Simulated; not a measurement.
# LaScF: what a guessed cell relaxes into, part 2 of 3

The task: take a trial cell of LaScF to zero force and stress.

DFT PBE, scalar-relativistic, plane waves, PAW. Earlier steps stand in the parts before.

**3. A loose first relaxation**

Input file input.yaml:

```yaml
crystal:
  lattice:
    - [4.21584969, 0.0, 0.0]
    - [-2.10792485, 3.65103293, 0.0]
    - [0.0, 0.0, 4.1629099]
  atoms:
    - { symbol: La, position: [0.66666667, 0.33333333, 0.0] }
    - { symbol: Sc, position: [0.33333333, 0.66666667, 0.5] }
    - { symbol: F, position: [0.0, 0.0, 0.5] }
basis:
  ecutwfc: 420
kpoints:
  mp_grid: { grid: [6, 6, 4] }
hamiltonian:
  xc: pbe
scf:
  occupations: { method: gaussian, width: 0.1 }
  lower_state_search: "off"
output:
  forces: true
  stress: true
  eigenvalues: true
relax:
  adjacent_minimum: "off"
  f_tol: 0.04
  max_steps: 70
  cell: { stress_tol: 0.4 }
```

The run is started by

```console
> dft run input.yaml --threads 1 --pin off --max-ram 2560MiB --backend cpu --events-out ev --progress --plain --runs-dir out
```

Output:

```text
Warning: RAYON_NUM_THREADS=1 ignored (pool sized by the plan → 1); use --threads N
Engine: dft, x86_64-unknown-linux-gnu
Pseudopotentials: kind: paw
Pseudopotential: La, paw, valence charge 11, recommended cutoff 420 eV (normal), La.paw
Pseudopotential: Sc, paw, valence charge 11, recommended cutoff 420 eV (normal), Sc.paw
Pseudopotential: F, paw, valence charge 7, recommended cutoff 420 eV (normal), F.paw
Functional definition: PBE
  parameter kappa = 0.804
  parameter beta = 0.06672455060314922
  exchange = pbe_x(kappa = kappa, mu = beta*pi^2/3)
  correlation = pbe_c(beta = beta)
Crystal: 3 atoms, lattice volume = 64.076 Å³
Basis set: ecut = 420 eV, 1219 PW (Γ), exchange–correlation on 60×60×60 points (8 copies of the dense FFT grid, shifted against one another)
Bands: 19, of which v1, the nominal top of the filled ones, is band 15 counted from 1 (14 counted from 0)
Symmetry: 12 space group operations
Space group: P-6m2 (ITA 187), of the structure as read, at distance tolerance 4.0e-5 Å
k-points: 21 of 144 (time reversal used)
Non-local potential: La, projectors of the file, l = 0: 3, l = 1: 2, l = 2: 2, l = 3: 3
Non-local potential: Sc, projectors of the file, l = 0: 3, l = 1: 2, l = 2: 3, l = 3: 1
Non-local potential: F, projectors of the file, l = 0: 2, l = 1: 2, l = 2: 1
PAW form: soft (Blöchl's): semilocal exchange-correlation on the pseudo side does not see the compensation charge
PAW one-centre angular grid: La, 590 points (default); XC on 64 Gauss nodes
PAW one-centre angular grid: Sc, 590 points (default); XC on 64 Gauss nodes
PAW one-centre angular grid: F, 110 points (default); XC on 64 Gauss nodes
Initial density: superposition of atomic densities (neutral atoms: chi_scale 0, normalization atom), corrected by the library's trained network
Initial wavefunctions: pseudopotential atomic-orbital guess
Functional: x = pbe(κ = 0.804, μ = 0.2195149727645171), c = pbe(β = 0.06672455060314922)
SCF iter   1: F=—  HF=-9193.915338 eV  |F-HF|=—  |Δ(HF+E_count)|=         —  Δρ=6.33e-3  dr2=3.81e-2  ethr=1.77e-3  ⟨swp⟩=4.1  Hψ=1688  notcnv=0
preconditioner: auto → Kerker (q_TF=auto, 2.391 Å⁻¹)  [metal: Δε(μ)=0.033 eV  Ē_g=9.554 eV  σ=0.100 eV  W_gap=0.18  n_scr=20 (ndim 8)  ℏωp=19.1 eV  f_vac=0.000  D(μ)=7.16/eV (n_scr^D=82)]
SCF iter   2: F=—  HF=-9193.910960 eV  |F-HF|=—  |Δ(HF+E_count)|=   4.38e-3  Δρ=3.37e-3  dr2=1.20e-2  ethr=1.32e-4  ⟨swp⟩=2.0  Hψ=644  notcnv=0
SCF iter   3: F=—  HF=-9193.909486 eV  |F-HF|=—  |Δ(HF+E_count)|=   1.47e-3  Δρ=1.96e-3  dr2=4.10e-3  ethr=4.12e-5  ⟨swp⟩=2.4  Hψ=591  notcnv=0
SCF iter   4: F=—  HF=-9193.908569 eV  |F-HF|=—  |Δ(HF+E_count)|=   9.17e-4  Δρ=5.53e-4  dr2=2.05e-4  ethr=1.41e-5  ⟨swp⟩=2.0  Hψ=533  notcnv=0
SCF iter   5: F=—  HF=-9193.908550 eV  |F-HF|=—  |Δ(HF+E_count)|=   1.92e-5  Δρ=2.60e-4  dr2=5.03e-5  ethr=7.07e-7  ⟨swp⟩=2.2  Hψ=660  notcnv=0
SCF iter   6: F=—  HF=-9193.908528 eV  |F-HF|=—  |Δ(HF+E_count)|=   2.24e-5  Δρ=8.93e-5  dr2=6.68e-6  ethr=1.73e-7  ⟨swp⟩=2.7  Hψ=645  notcnv=0
SCF iter   7: F=—  HF=-9193.908528 eV  |F-HF|=—  |Δ(HF+E_count)|=   1.37e-7  Δρ=1.77e-5  dr2=3.83e-7  ethr=2.30e-8  ⟨swp⟩=2.5  Hψ=558  notcnv=0
SCF iter   8: F=-9193.908528 eV  HF=-9193.908528 eV  |F-HF|=8.22e-10  |Δ(HF+E_count)|=   7.63e-9  Δρ=3.88e-6  dr2=1.80e-8  ethr=3.45e-10  ⟨swp⟩=6.6  Hψ=1848  notcnv=0
SCF 1 converged in 8 iterations: F = -9193.908528 eV  dr2 = 1.80e-8
relax step   1: F+E_penalty+E_count = -9193.90852790 eV  Δ(F+E_penalty+E_count) = +0.000e0 eV  max|allowed force component| = 1.049e-16 eV/Å  Δτ_max = 0.0000 Å  P = +4.345 GPa  Ω = 64.076 Å³  (8 SCF iters, dr2 threshold 1.00e-7 eV, accepted)
Crystal: 3 atoms, lattice volume = 67.636 Å³
Basis set: ecut = 420 eV, 1317 PW (Γ), exchange–correlation on 60×60×60 points (8 copies of the dense FFT grid, shifted against one another)
Initial density: handed on by an earlier stage of this run
Initial wavefunctions: those handed on with the density
iter 1 solved again at ethr=5.25e-4 eV; its pass at ethr=3.10e-3 eV (dr2=1.52e-1 eV) is discarded
SCF iter   1: F=—  HF=-9194.112197 eV  |F-HF|=—  |Δ(HF+E_count)|=         —  Δρ=1.28e-2  dr2=1.53e-1  ethr=5.25e-4  ⟨swp⟩=1.1  Hψ=3015  notcnv=0
preconditioner: auto → Kerker (q_TF=auto, 2.369 Å⁻¹)  [metal: Δε(μ)=0.011 eV  Ē_g=9.480 eV  σ=0.100 eV  W_gap=0.06  n_scr=20 (ndim 8)  ℏωp=18.6 eV  f_vac=0.000  D(μ)=7.97/eV (n_scr^D=108)]
SCF iter   2: F=—  HF=-9194.081935 eV  |F-HF|=—  |Δ(HF+E_count)|=   3.03e-2  Δρ=6.05e-3  dr2=1.95e-2  ethr=5.25e-4  ⟨swp⟩=2.6  Hψ=665  notcnv=0
SCF iter   3: F=—  HF=-9194.078027 eV  |F-HF|=—  |Δ(HF+E_count)|=   3.91e-3  Δρ=2.75e-3  dr2=9.97e-3  ethr=6.73e-5  ⟨swp⟩=2.3  Hψ=753  notcnv=0
SCF iter   4: F=—  HF=-9194.075354 eV  |F-HF|=—  |Δ(HF+E_count)|=   2.67e-3  Δρ=1.64e-3  dr2=3.72e-3  ethr=3.44e-5  ⟨swp⟩=2.0  Hψ=543  notcnv=0
SCF iter   5: F=—  HF=-9194.074291 eV  |F-HF|=—  |Δ(HF+E_count)|=   1.06e-3  Δρ=4.30e-4  dr2=2.24e-4  ethr=1.28e-5  ⟨swp⟩=2.0  Hψ=506  notcnv=0
SCF iter   6: F=—  HF=-9194.074305 eV  |F-HF|=—  |Δ(HF+E_count)|=   1.33e-5  Δρ=1.04e-4  dr2=1.19e-5  ethr=7.71e-7  ⟨swp⟩=2.2  Hψ=654  notcnv=0
SCF iter   7: F=—  HF=-9194.074309 eV  |F-HF|=—  |Δ(HF+E_count)|=   3.78e-6  Δρ=2.48e-5  dr2=7.09e-7  ethr=4.12e-8  ⟨swp⟩=2.1  Hψ=573  notcnv=0
SCF iter   8: F=-9194.074309 eV  HF=-9194.074309 eV  |F-HF|=1.13e-9  |Δ(HF+E_count)|=   4.16e-7  Δρ=7.61e-6  dr2=8.37e-8  ethr=1.03e-9  ⟨swp⟩=7.0  Hψ=1943  notcnv=0
SCF 2 converged in 8 iterations: F = -9194.074309 eV  dr2 = 8.37e-8
relax step   2: F+E_penalty+E_count = -9194.07430893 eV  Δ(F+E_penalty+E_count) = -1.658e-1 eV  max|allowed force component| = 9.869e-17 eV/Å  Δτ_max = 0.0000 Å  P = +1.514 GPa  Ω = 67.636 Å³  energy of the carried Pulay correction = -4.495e-3 eV  (8 SCF iters, dr2 threshold 3.00e-7 eV, accepted)
Crystal: 3 atoms, lattice volume = 69.186 Å³
Basis set: ecut = 420 eV, 1305 PW (Γ), exchange–correlation on 60×60×60 points (8 copies of the dense FFT grid, shifted against one another)
iter 1 solved again at ethr=2.08e-4 eV; its pass at ethr=3.10e-3 eV (dr2=6.03e-2 eV) is discarded
SCF iter   1: F=—  HF=-9194.241510 eV  |F-HF|=—  |Δ(HF+E_count)|=         —  Δρ=7.54e-3  dr2=6.06e-2  ethr=2.08e-4  ⟨swp⟩=1.9  Hψ=3262  notcnv=0
preconditioner: auto → Kerker (q_TF=auto, 2.360 Å⁻¹)  [metal: Δε(μ)=0.005 eV  Ē_g=9.456 eV  σ=0.100 eV  W_gap=0.03  n_scr=20 (ndim 8)  ℏωp=18.4 eV  f_vac=0.000  D(μ)=7.40/eV (n_scr^D=84)]
SCF iter   2: F=—  HF=-9194.232117 eV  |F-HF|=—  |Δ(HF+E_count)|=   9.39e-3  Δρ=3.68e-3  dr2=9.07e-3  ethr=2.08e-4  ⟨swp⟩=2.2  Hψ=610  notcnv=0
SCF iter   3: F=—  HF=-9194.230648 eV  |F-HF|=—  |Δ(HF+E_count)|=   1.47e-3  Δρ=1.80e-3  dr2=4.42e-3  ethr=3.13e-5  ⟨swp⟩=2.5  Hψ=635  notcnv=0
SCF iter   4: F=—  HF=-9194.229601 eV  |F-HF|=—  |Δ(HF+E_count)|=   1.05e-3  Δρ=6.41e-4  dr2=6.15e-4  ethr=1.52e-5  ⟨swp⟩=1.3  Hψ=428  notcnv=0
SCF iter   5: F=—  HF=-9194.229465 eV  |F-HF|=—  |Δ(HF+E_count)|=   1.37e-4  Δρ=1.16e-4  dr2=2.07e-5  ethr=2.12e-6  ⟨swp⟩=2.3  Hψ=672  notcnv=0
SCF iter   6: F=—  HF=-9194.229701 eV  |F-HF|=—  |Δ(HF+E_count)|=   2.36e-4  Δρ=3.18e-5  dr2=9.84e-7  ethr=7.14e-8  ⟨swp⟩=2.4  Hψ=680  notcnv=0
SCF iter   7: F=-9194.229701 eV  HF=-9194.229701 eV  |F-HF|=2.25e-7  |Δ(HF+E_count)|=   2.33e-7  Δρ=2.06e-5  dr2=2.99e-7  ethr=1.03e-9  ⟨swp⟩=8.0  Hψ=2315  notcnv=0
SCF 3 converged in 7 iterations: F = -9194.229701 eV  dr2 = 2.99e-7
relax step   3: F+E_penalty+E_count = -9194.22970085 eV  Δ(F+E_penalty+E_count) = -1.554e-1 eV  max|allowed force component| = 1.110e-16 eV/Å  Δτ_max = 0.0000 Å  P = +0.306 GPa  Ω = 69.186 Å³  energy of the carried Pulay correction = -6.455e-3 eV  (7 SCF iters, dr2 threshold 3.00e-7 eV, accepted)
[... from here on, the SCF cycles and remarks between the steps are left out ...]
relax step   4: F+E_penalty+E_count = -9194.39706514 eV  Δ(F+E_penalty+E_count) = -1.674e-1 eV  max|allowed force component| = 6.785e-17 eV/Å  Δτ_max = 0.0000 Å  P = -0.626 GPa  Ω = 69.989 Å³  energy of the carried Pulay correction = -7.519e-3 eV  (8 SCF iters, dr2 threshold 3.00e-7 eV, accepted)
relax step   5: F+E_penalty+E_count = -9194.60199677 eV  Δ(F+E_penalty+E_count) = -2.049e-1 eV  max|allowed force component| = 3.701e-17 eV/Å  Δτ_max = 0.0000 Å  P = -0.346 GPa  Ω = 68.480 Å³  energy of the carried Pulay correction = -5.896e-3 eV  (8 SCF iters, dr2 threshold 3.00e-7 eV, accepted)
relax step   6: F+E_penalty+E_count = -9194.74743383 eV  Δ(F+E_penalty+E_count) = -1.454e-1 eV  max|allowed force component| = 7.093e-17 eV/Å  Δτ_max = 0.0000 Å  P = +0.345 GPa  Ω = 66.536 Å³  energy of the carried Pulay correction = -3.705e-3 eV  (9 SCF iters, dr2 threshold 3.00e-7 eV, accepted)
relax step   7: F+E_penalty+E_count = -9194.79009823 eV  Δ(F+E_penalty+E_count) = -4.266e-2 eV  max|allowed force component| = 8.943e-17 eV/Å  Δτ_max = 0.0000 Å  P = +0.286 GPa  Ω = 65.381 Å³  energy of the carried Pulay correction = -2.424e-3 eV  (8 SCF iters, dr2 threshold 3.00e-7 eV, accepted)
relax step   8: F+E_penalty+E_count = -9194.79115993 eV  Δ(F+E_penalty+E_count) = -1.062e-3 eV  max|allowed force component| = 3.007e-17 eV/Å  Δτ_max = 0.0000 Å  P = -0.083 GPa  Ω = 65.904 Å³  energy of the carried Pulay correction = -3.051e-3 eV  (8 SCF iters, dr2 threshold 3.00e-7 eV, accepted)
relax step   9: F+E_penalty+E_count = -9195.07179122 eV  Δ(F+E_penalty+E_count) = -2.806e-1 eV  max|allowed force component| = 3.354e-17 eV/Å  Δτ_max = 0.0000 Å  P = +3.878 GPa  Ω = 65.904 Å³  stress off target by 1.05e1 GPa  SCF on the basis re-selected at this cell (its energy is not comparable with the rows above)  (8 SCF iters)
relax step  10: F+E_penalty+E_count = -9195.21308191 eV  Δ(F+E_penalty+E_count) = -1.413e-1 eV  max|allowed force component| = 4.549e-17 eV/Å  Δτ_max = 0.0000 Å  P = +2.644 GPa  Ω = 67.662 Å³  energy of the carried Pulay correction = -2.570e-3 eV  (7 SCF iters, dr2 threshold 3.00e-7 eV, accepted)
relax step  11: F+E_penalty+E_count = -9195.31031547 eV  Δ(F+E_penalty+E_count) = -9.723e-2 eV  max|allowed force component| = 4.578e-17 eV/Å  Δτ_max = 0.0000 Å  P = +1.659 GPa  Ω = 69.337 Å³  energy of the carried Pulay correction = -5.589e-3 eV  (7 SCF iters, dr2 threshold 3.00e-7 eV, accepted)
relax step  12: F+E_penalty+E_count = -9195.37119319 eV  Δ(F+E_penalty+E_count) = -6.088e-2 eV  max|allowed force component| = 7.324e-18 eV/Å  Δτ_max = 0.0000 Å  P = +1.004 GPa  Ω = 70.771 Å³  energy of the carried Pulay correction = -8.713e-3 eV  (8 SCF iters, dr2 threshold 3.00e-7 eV, accepted)
relax step  13: F+E_penalty+E_count = -9195.39662097 eV  Δ(F+E_penalty+E_count) = -2.543e-2 eV  max|allowed force component| = 3.277e-17 eV/Å  Δτ_max = 0.0000 Å  P = +0.193 GPa  Ω = 72.402 Å³  energy of the carried Pulay correction = -1.290e-2 eV  (6 SCF iters, dr2 threshold 3.00e-7 eV, accepted)
relax step  14: F+E_penalty+E_count = -9195.39662751 eV  Δ(F+E_penalty+E_count) = -6.538e-6 eV  max|allowed force component| = 3.855e-17 eV/Å  Δτ_max = 0.0000 Å  P = -0.002 GPa  Ω = 72.778 Å³  energy of the carried Pulay correction = -1.399e-2 eV  (6 SCF iters, dr2 threshold 3.00e-7 eV, accepted)
relax step  15: F+E_penalty+E_count = -9195.46413497 eV  Δ(F+E_penalty+E_count) = -6.751e-2 eV  max|allowed force component| = 3.643e-17 eV/Å  Δτ_max = 0.0000 Å  P = +0.893 GPa  Ω = 72.778 Å³  stress off target by 2.45e0 GPa  SCF on the basis re-selected at this cell (its energy is not comparable with the rows above)  (7 SCF iters)
relax step  16: F+E_penalty+E_count = -9195.48228494 eV  Δ(F+E_penalty+E_count) = -1.815e-2 eV  max|allowed force component| = 3.855e-17 eV/Å  Δτ_max = 0.0000 Å  P = +0.425 GPa  Ω = 74.217 Å³  energy of the carried Pulay correction = -1.788e-3 eV  (7 SCF iters, dr2 threshold 3.00e-7 eV, accepted)
relax step  17: F+E_penalty+E_count = -9195.48472893 eV  Δ(F+E_penalty+E_count) = -2.444e-3 eV  max|allowed force component| = 2.621e-17 eV/Å  Δτ_max = 0.0000 Å  P = -0.118 GPa  Ω = 75.589 Å³  energy of the carried Pulay correction = -3.761e-3 eV  (7 SCF iters, dr2 threshold 3.00e-7 eV, accepted)
iter 1 solved again at ethr=1.79e-7 eV; its pass at ethr=3.10e-3 eV (dr2=5.19e-5 eV) is discarded
SCF iter   1: F=—  HF=-9195.490111 eV  |F-HF|=—  |Δ(HF+E_count)|=         —  Δρ=3.74e-4  dr2=1.66e-5  ethr=1.79e-7  ⟨swp⟩=4.0  Hψ=3066  notcnv=0
preconditioner: auto → Kerker (q_TF=auto, 2.326 Å⁻¹)  [metal: Δε(μ)=0.008 eV  Ē_g=9.771 eV  σ=0.100 eV  W_gap=0.05  n_scr=22 (ndim 8)  ℏωp=17.6 eV  f_vac=0.000  D(μ)=4.31/eV (n_scr^D=36)]
SCF iter   2: F=—  HF=-9195.490229 eV  |F-HF|=—  |Δ(HF+E_count)|=   1.19e-4  Δρ=1.68e-4  dr2=3.10e-6  ethr=5.73e-8  ⟨swp⟩=2.0  Hψ=626  notcnv=0
SCF iter   3: F=—  HF=-9195.490239 eV  |F-HF|=—  |Δ(HF+E_count)|=   9.47e-6  Δρ=4.68e-5  dr2=2.65e-7  ethr=1.07e-8  ⟨swp⟩=2.0  Hψ=426  notcnv=0
SCF iter   4: F=—  HF=-9195.490240 eV  |F-HF|=—  |Δ(HF+E_count)|=   6.29e-7  Δρ=3.39e-6  dr2=1.07e-8  ethr=9.15e-10  ⟨swp⟩=2.0  Hψ=586  notcnv=0
iter 5 did not close the SCF: its close was put off for the readings that it lacked (scf_convergence_deferred on its scf_iter line)
SCF iter   5: F=-9195.490240 eV  HF=-9195.490240 eV  |F-HF|=2.76e-10  |Δ(HF+E_count)|=   1.38e-9  Δρ=1.13e-6  dr2=1.26e-9  ethr=3.69e-11  ⟨swp⟩=2.2  Hψ=642  notcnv=0
SCF iter   6: F=-9195.490240 eV  HF=-9195.490240 eV  |F-HF|=7.28e-12  |Δ(HF+E_count)|=  4.55e-11  Δρ=2.80e-7  dr2=7.23e-11  ethr=4.34e-12  ⟨swp⟩=2.9  Hψ=1464  notcnv=0
SCF 18 converged in 6 iterations: F = -9195.490240 eV  dr2 = 7.23e-11
relax step  18: F+E_penalty+E_count = -9195.49023958 eV  Δ(F+E_penalty+E_count) = -5.511e-3 eV  max|allowed force component| = 1.773e-17 eV/Å  Δτ_max = 0.0000 Å  P = -0.063 GPa  Ω = 75.589 Å³  stress off target by 1.51e-1 GPa  SCF on the basis re-selected at this cell (its energy is not comparable with the rows above)  (6 SCF iters)
basis re-selected at this cell: Δ(F+E_penalty+E_count) = -5.511e-3 eV, ΔP = +0.054 GPa vs the last step (what re-selecting the basis moved, of the pressure what is left beyond the Pulay correction that the steps carried, after the strain that the cell walked since its last selection, with what the two solves' SCF thresholds leave and, on support functions, any second-order correction that the steps lacked; it is no measure of the basis error at this ecutwfc). This SCF's stress stands 1.51e-1 GPa from its target on what of the cell is left free (relax.cell.stress_tol is 4.00e-1 GPa) and its largest allowed force component is 1.77e-17 eV/Å (relax.f_tol is 4.00e-2 eV/Å): within both
SCF converged after 6 iterations
Free energy (F): -9195.490240 eV
Harris-Foulkes:  -9195.490240 eV  (|F-HF|=7.28e-12)
Internal energy: -9195.468693 eV  (E = F + TS)
E sigma→0 (E₀):  -9195.479466 eV
Entropy (-TS):   -0.021546 eV (-7.182 meV/atom)
Fermi energy:    9.449296 eV
--- Per-component energies (eV) ---
  E_band       = -274.576109
  E_kinetic    = 659.825625
  E_local      = -2179.416032  (includes V_loc(G=0)·N_el)
  E_nonlocal   = 249.669763
  E_hartree    = 808.669138
  E_xc         = -322.779988
  E_vxc        = -378.091697  (∫ρ·V_xc dr)
  E_paw        = -6571.086888  (= ΣΔE_a)
  E_vpaw       = -243.904289  (= ΣTr[D̂ρ^β])
  E_aug_tail   = 0.002079  (compensation charges beyond the density's cutoff)
  E_ewald      = -1840.352390
  E_smearing   = -0.021546  (= −TS)
  E_closure    = 0.000000  (closes the sum)
  Σ components = -9195.490240   (vs F -9195.490240, Δ=0.00e0)
--- Forces (eV/Å), atoms counted from 1 ---
  atom   1  La     0.00000000     0.00000000     0.00000000
  atom   2  Sc    -0.00000000    -0.00000000     0.00000000
  atom   3  F      0.00000000     0.00000000     0.00000000
  max |Σ_I F_I| component: 3.01e-17 eV/Å
--- Stress (GPa, compression-positive) ---
       -0.151359       0.000000       0.000000
        0.000000      -0.151359       0.000000
        0.000000       0.000000       0.113288
  P = ⅓ Tr σ = -0.0631 GPa (-0.631 kbar)
--- Band table (eV; the first three rows and the last of 21) ---
  k-point 0: bands = ["-41.3036", "-23.4821", "-19.9065", "-19.8945", "-19.8945", "-17.0633", "-7.2007", "-6.4968", "-6.4968", "0.8650", "0.8650", "1.8009", "6.3044", "8.4873", "10.4265", "10.6101", "10.7184", "10.7184", "10.7498"]
  k-point 1: bands = ["-41.3036", "-23.4823", "-19.9059", "-19.8945", "-19.8945", "-17.0636", "-7.2016", "-6.4968", "-6.4968", "0.8646", "0.8646", "1.7575", "6.6871", "8.4239", "10.0977", "10.4336", "10.6576", "10.6576", "10.6961"]
  k-point 2: bands = ["-41.3036", "-23.4824", "-19.9053", "-19.8945", "-19.8945", "-17.0638", "-7.2025", "-6.4968", "-6.4968", "0.8644", "0.8644", "1.7163", "7.3410", "8.0566", "9.7883", "10.1397", "10.6070", "10.6070", "10.6493"]
  k-point 20: bands = ["-41.2859", "-23.2938", "-20.4706", "-19.9875", "-19.8885", "-16.3536", "-7.3993", "-7.3927", "-6.9500", "0.9170", "1.3544", "1.7026", "8.5813", "9.0341", "9.0710", "9.7225", "10.3684", "10.4797", "10.7416"]
--- Relaxed structure (15 steps of the walk, 15 accepted, 3 SCFs on fresh bases) ---
  F+E_penalty+E_count = -9195.49023958 eV   max|allowed force component| = 1.773e-17 eV/Å   (the final SCF, on the basis selected at the relaxed cell)
  cell:  # Å, volume = 75.5885 Å³
    - [3.6597813389456744, 2.5059903636612953e-9, 0.0]
    - [-1.8298906716430887, 3.169463610570186, 0.0]
    - [0.0, 0.0, 6.5165079825768695]
  atoms:
    - { symbol: La, position: [0.6666666666666667, 0.3333333333333334, 0.0] }
    - { symbol: Sc, position: [0.33333333333333337, 0.6666666666666667, 0.5] }
    - { symbol: F, position: [4.2696534927406904e-34, 5.392250425747078e-34, 0.5] }
```

Wall time 2.5 min (1 thread of Intel Xeon at 2.50GHz (Skylake/Cascade Lake), shared host); peak memory 0.41 GiB.

Relaxation path:

| step | E - E(step 1) (eV/cell) | largest force component (eV/Å) | pressure (GPa) | volume (Å³) |
| --- | --- | --- | --- | --- |
| 1 | 0.0000 | 0.0000 | 4.35 | 64.08 |
| 2 | -0.1658 | 0.0000 | 1.51 | 67.64 |
| 3 | -0.3212 | 0.0000 | 0.31 | 69.19 |
| 4 | -0.4885 | 0.0000 | -0.63 | 69.99 |
| 5 | -0.6935 | 0.0000 | -0.35 | 68.48 |
| 6 | -0.8389 | 0.0000 | 0.35 | 66.54 |
| 7 | -0.8816 | 0.0000 | 0.29 | 65.38 |
| 8 | -0.8826 | 0.0000 | -0.08 | 65.90 |
| 9 | -1.1633 | 0.0000 | 3.88 | 65.90 |
| 10 | -1.3046 | 0.0000 | 2.64 | 67.66 |
| 11 | -1.4018 | 0.0000 | 1.66 | 69.34 |
| 12 | -1.4627 | 0.0000 | 1.00 | 70.77 |
| 13 | -1.4881 | 0.0000 | 0.19 | 72.40 |
| 14 | -1.4881 | 0.0000 | 0.00 | 72.78 |
| 15 | -1.5556 | 0.0000 | 0.89 | 72.78 |
| 16 | -1.5738 | 0.0000 | 0.43 | 74.22 |
| 17 | -1.5762 | 0.0000 | -0.12 | 75.59 |
| 18 | -1.5817 | 0.0000 | -0.06 | 75.59 |

Step 1 is the start. Steps 9, 15, 18 each repeat the geometry before them on a plane-wave basis chosen anew, so the energy can jump there without any move.

|  | before | after | change |
| --- | --- | --- | --- |
| a (Å) | 4.216 | 3.660 | -13.2 % |
| b (Å) | 4.216 | 3.660 | -13.2 % |
| c (Å) | 4.163 | 6.517 | +56.5 % |
| volume (Å³/atom) | 21.36 | 25.20 | +18.0 % |
| shortest distance (Å) | 2.434 | 2.113 | -13.2 % |
| space group (0.01 Å) | P-6m2 | P-6m2 | same |


The run keeps the 12 symmetry operations of the start, so it could not have lowered the symmetry.

**4. Spin check on a coarse mesh**

Input file input.yaml:

```yaml
crystal:
  lattice:
    - [3.6597813389, 0.0, 0.0]
    - [-1.8298906695, 3.1694636118, 0.0]
    - [0.0, 0.0, 6.5165079826]
  atoms:
    - { symbol: La, position: [0.6666666667, 0.3333333333, 0.0] }
    - { symbol: Sc, position: [0.3333333333, 0.6666666667, 0.5], spin: 1.0 }
    - { symbol: F, position: [0.0, 0.0, 0.5] }
basis:
  ecutwfc: 420
kpoints:
  mp_grid: { grid: [6, 6, 4] }
hamiltonian:
  xc: pbe
scf:
  occupations: { method: gaussian, width: 0.1 }
  lower_state_search: "off"
output:
  forces: true
  stress: true
  eigenvalues: true
  populations: true
magnetization:
  spin_polarized: true
```

The run is started by

```console
> dft run input.yaml --threads 1 --pin off --max-ram 2560MiB --backend cpu --events-out ev --progress --plain --runs-dir out
```

Output (excerpt; [...] marks lines left out):

```text
[...]
SCF converged after 22 iterations
Magnetization: 0.0807 μB (14.5403 up, 14.4597 down)
Absolute magnetization: 0.0816 μB (∫|ρ↑−ρ↓|, with the PAW one-centre terms)
Spin contamination: 0.0012 ħ² per cell (⟨S²⟩ above its minimum at these occupations)
Per-site moments (μB) at R_I (Å): [(0.009620826494691537, 1.5096598023001493), (0.0222110962023202, 0.8716024932427485), (0.0035565605643352806, 0.8716024932427485)]
[...]
--- Band table (eV; the first three rows and the last of 42) ---
  k-point 0 ↑: bands = ["-41.3180", "-23.4840", "-19.9143", "-19.9126", "-19.9126", "-17.0663", "-7.2040", "-6.4990", "-6.4990", "0.8601", "0.8601", "1.7982", "6.2930", "8.4686", "10.4146", "10.6063", "10.7071", "10.7071", "10.7430"]
[...]
--- Löwdin populations: 3 sites ---
  site symbol       q [e]    m [muB]
     0     La     11.2440     0.0182
     1     Sc     10.2164     0.0534
     2      F      7.4241     0.0024
  spilling = 0.003982 (of n_electrons = 29.000000)
```

It took 45 s on 1 thread of Intel Xeon at 2.50GHz (Skylake/Cascade Lake), shared host; peak memory 0.43 GiB.

By site:

```tsv
atom	Löwdin electrons
La1	11.24
Sc2	10.22
F3	7.42
```

The same cell is solved with trial moments on Sc. The largest site moment that stays is 0.02 μB and the cell's total 0.08 μB. The workflow keeps spin only above 0.25 μB on a site, so the next run goes without spin.

(Part 2 of 3 ends here.)
